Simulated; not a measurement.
# Ir: a test of stability by relaxation and further scans

The task, for Ir: disturb the structure and relax it again.

Method: DFT PBEsol, scalar-relativistic, plane waves, PAW.

3 further runs of the same task are left out: 2 that didn't finish, 1 set aside as unsound or not needed.

**Measured values to compare with.**

Iridium (fcc metal, Fm-3m): electronic spectra and dielectric response

Iridium is a face-centred cubic metal held together largely by a broad, partly filled 5d band that crosses the Fermi level, so its low-energy optical response joins free-carrier and interband parts. Reflectivity of a sputtered polycrystalline film on oxidised silicon at room temperature, analysed by Kramers–Kronig transformation and Drude–Lorentz fitting, gives a bound-charge dielectric constant at zero frequency of 48 ± 10 [3]. This excludes the Drude term and corresponds to the interband part of a calculated response. Because the crystal is cubic, the film gives the same optical information as a single crystal [3]. The interband absorption peaks include those at 1.0, 1.9, 3.1 and 4.2 eV; they are assigned to transitions from occupied to empty 5d bands with the help of a calculated density of states [3].

Valence-band photoemission on iridium powder places the d-band centre at −3.99 eV relative to the Fermi level [4]. The spectrum samples occupied states only, so a centre taken over the whole d band would lie higher.

The empty 5d states appear at the L₃ edge. The fitted white-line maximum of a powder at room temperature is at 11218.1 ± 0.1 eV [1], while the first derivative for a metal foil gives a threshold of 11215.8 eV [2]. The two mark different points of the edge and need not coincide.

For the metallic component of the 4f₇/₂ and 4f₅/₂ core levels, photoemission gives about 61.0 and 64.0 eV in an anodised Ir(Ni) film on glassy carbon [5], and 60.8 and 63.8 eV in a partly oxidised film grown by atomic layer deposition on NiO/Ni/ZrO₂/n-Si [6]. The spin-orbit splitting is 3.0 eV in both.

Sources

[1] "Spin-Orbit Coupling in Iridium-Based 5d Compounds Probed by X-ray Absorption Spectroscopy" (2012, arXiv:1205.6540)
[2] "Iridium Single Atoms to Nanoparticles: Nurturing the Local Synergy with Cobalt‐Oxide Supported Palladium Nanoparticles for Oxygen Reduction Reaction" (2024, doi:10.1002/advs.202404076)
[3] "Dielectric constants of Ir, Ru, Pt, and IrO2: Contributions from bound charges" (2006, arXiv:cond-mat/0607027)
[4] "Sub-10-nm-sized Au@AuxIr1−x metal-core/alloy-shell nanoparticles as highly durable catalysts for acidic water splitting" (2024, doi:10.1093/nsr/nwae056)
[5] "Oxygen Evolution Reaction at IrO2/Ir(Ni) Film Electrodes Prepared by Galvanic Replacement and Anodization: Effect of Precursor Ni Film Thickness" (2019, doi:10.3390/molecules24112095)
[6] "Atomically dispersed iridium catalysts on silicon photoanode for efficient photoelectrochemical water splitting" (2023, doi:10.1038/s41467-023-36335-0)

The values used for the comparison:

“Phase stability and electronic structure of iridium metal at the megabar range”, 2019, pmc:6586894 reports, for a powder of Ir: lattice constant a 3.837 ± 0.001 Å.

The runs below are set against these values where they give the same quantity.

## Step 1: Starting point

Symmetry: Fm-3m, No. 225, cubic system. Conventional cell: a = 3.830 Å, b = 3.830 Å, c = 3.830 Å, α = 90.00°, β = 90.00°, γ = 90.00°. Around Ir (site symmetry m-3m) lie 12 Ir at 2.71 Å.

Structure file:

```cif
data_structure
_symmetry_space_group_name_H-M 'Fm-3m'
_symmetry_Int_Tables_number 225
_cell_length_a 3.8302
_cell_length_b 3.8302
_cell_length_c 3.8302
_cell_angle_alpha 90.000
_cell_angle_beta 90.000
_cell_angle_gamma 90.000
_cell_volume 56.19
loop_
_atom_site_label
_atom_site_type_symbol
_atom_site_symmetry_multiplicity
_atom_site_Wyckoff_symbol
_atom_site_fract_x
_atom_site_fract_y
_atom_site_fract_z
_atom_site_occupancy
Ir1 Ir 4 a 0.00000 0.00000 0.00000 1
```

It is the result of an earlier relaxation at this level (volume 14.05 Å³/atom; gap on the mesh: none (metal)).

## Step 2: The undisturbed cell

input.yaml

```yaml
crystal:
  lattice:
    - [0.0, 1.9151152069, 1.9151152069]
    - [1.9151152069, 0.0, 1.9151152069]
    - [1.9151152069, 1.9151152069, 0.0]
  atoms:
    - { symbol: Ir, position: [0.0, 0.0, 0.0] }
basis:
  ecutwfc: 420
kpoints:
  mp_grid: { grid: [16, 16, 16] }
hamiltonian:
  xc: pbesol
scf:
  occupations: { method: gaussian, width: 0.15 }
output:
  forces: true
  stress: true
  eigenvalues: true
```

On the command line:

```
dft run input.yaml --threads 2 --pin off --max-ram 5120MiB --backend cpu --events-out ev --progress --plain --runs-dir out
```

The log of the run, cut to the lines that bear on the results:

```text
Warning: RAYON_NUM_THREADS=2 ignored (pool sized by the plan → 2); use --threads N
[...]
Pseudopotentials: kind: paw
Pseudopotential: Ir, paw, valence charge 17, recommended cutoff 420 eV (normal), Ir.paw
Functional definition: PBEsol
[...]
Crystal: 1 atoms, lattice volume = 14.048 Å³
Basis set: ecut = 420 eV, 283 PW (Γ), exchange–correlation on 40×40×40 points (8 copies of the dense FFT grid, shifted against one another)
Bands: 13, of which v1, the nominal top of the filled ones, is band 9 counted from 1 (8 counted from 0)
Symmetry: 48 space group operations
Space group: Fm-3m (ITA 225), of the structure as read, at distance tolerance 2.4e-5 Å
k-points: 145 of 4096
[...]
SCF converged after 6 iterations
Free energy (F): -11799.031509 eV
[...]
E sigma→0 (E₀):  -11799.024550 eV
Entropy (-TS):   -0.013918 eV (-13.918 meV/atom)
Fermi energy:    25.883777 eV
[...]
--- Forces (eV/Å), atoms counted from 1 ---
  atom   1  Ir    -0.00000000    -0.00000000     0.00000000
[...]
--- Stress (GPa, compression-positive) ---
        0.352937       0.000000      -0.000000
       -0.000000       0.352937      -0.000000
        0.000000       0.000000       0.352937
  P = ⅓ Tr σ = 0.3529 GPa (3.529 kbar)
--- Band table (eV; the first three rows and the last of 145) ---
  k-point 0: bands = ["-67.0263", "-23.4688", "-23.4688", "-23.4688", "14.6256", "21.9397", "21.9397", "21.9397", "24.6895", "24.6895", "39.4271", "44.9691", "44.9691"]
[...]
```

It took 0.98 s on 2 threads of Intel Xeon Platinum 8488C (Sapphire Rapids), shared host; peak memory 0.32 GiB.

The reference gives a free energy of -11799.0315 eV, pressure 0.35 GPa, largest force 0.000 eV/Å and gap on the mesh none (metal).

## Step 3: Breaking the symmetry

Cell sheared at random, sigma 0.06. Displacements in the unstrained cell, with the mean shift removed:

```
atom  ux (Å)  uy (Å)  uz (Å)
 Ir1   0.000   0.000   0.000
```

Strain (xx, yy, zz, yz, xz, xy; engineering shear): (0.0354, -0.0687, 0.0333, 0.0194, 0.1042, -0.3283).

## Step 4: Single point of the disturbed structure

input.yaml, as its differences from that of step 2:

```diff
@@ -2,5 +2,5 @@
   lattice:
-    - [0.0, 1.9151152069, 1.9151152069]
-    - [1.9151152069, 0.0, 1.9151152069]
-    - [1.9151152069, 1.9151152069, 0.0]
+    - [-0.214565915, 1.8021188081, 1.9975245129]
+    - [2.0826565634, -0.2957746045, 2.0787332024]
+    - [1.6685095533, 1.4691804875, 0.1183724057]
   atoms:
```

On the command line:

```
dft run input.yaml --threads 2 --pin off --max-ram 5120MiB --backend cpu --events-out ev --progress --plain --runs-dir out
```

The log of the run, cut to the lines that bear on the results:

```text
Warning: RAYON_NUM_THREADS=2 ignored (pool sized by the plan → 2); use --threads N
[...]
[... 3 set-up lines as earlier in the session ...]
[...]
Crystal: 1 atoms, lattice volume = 13.567 Å³
Basis set: ecut = 420 eV, 271 PW (Γ), exchange–correlation on 40×40×30 points (8 copies of the dense FFT grid, shifted against one another)
[...]
--- Forces (eV/Å), atoms counted from 1 ---
  atom   1  Ir     0.00000000     0.00000000     0.00000000
[...]
--- Stress (GPa, compression-positive) ---
      108.153643      87.926948       3.808217
       87.926949      91.664706       3.981762
        3.808219       3.981764      19.309461
  P = ⅓ Tr σ = 73.0426 GPa (730.426 kbar)
--- Band table (eV; the first three rows and the last of 2052) ---
  k-point 0: bands = ["-66.0451", "-22.4819", "-22.3903", "-21.9114", "15.4712", "19.5284", "20.7862", "26.1968", "26.5673", "27.9051", "39.6315", "42.4904", "46.6159"]
[...]
```

Run time: 9.5 s. Hardware: 2 threads of Intel Xeon Platinum 8488C (Sapphire Rapids), shared host; peak memory 0.67 GiB.

(Continued in part 2 of 3.)
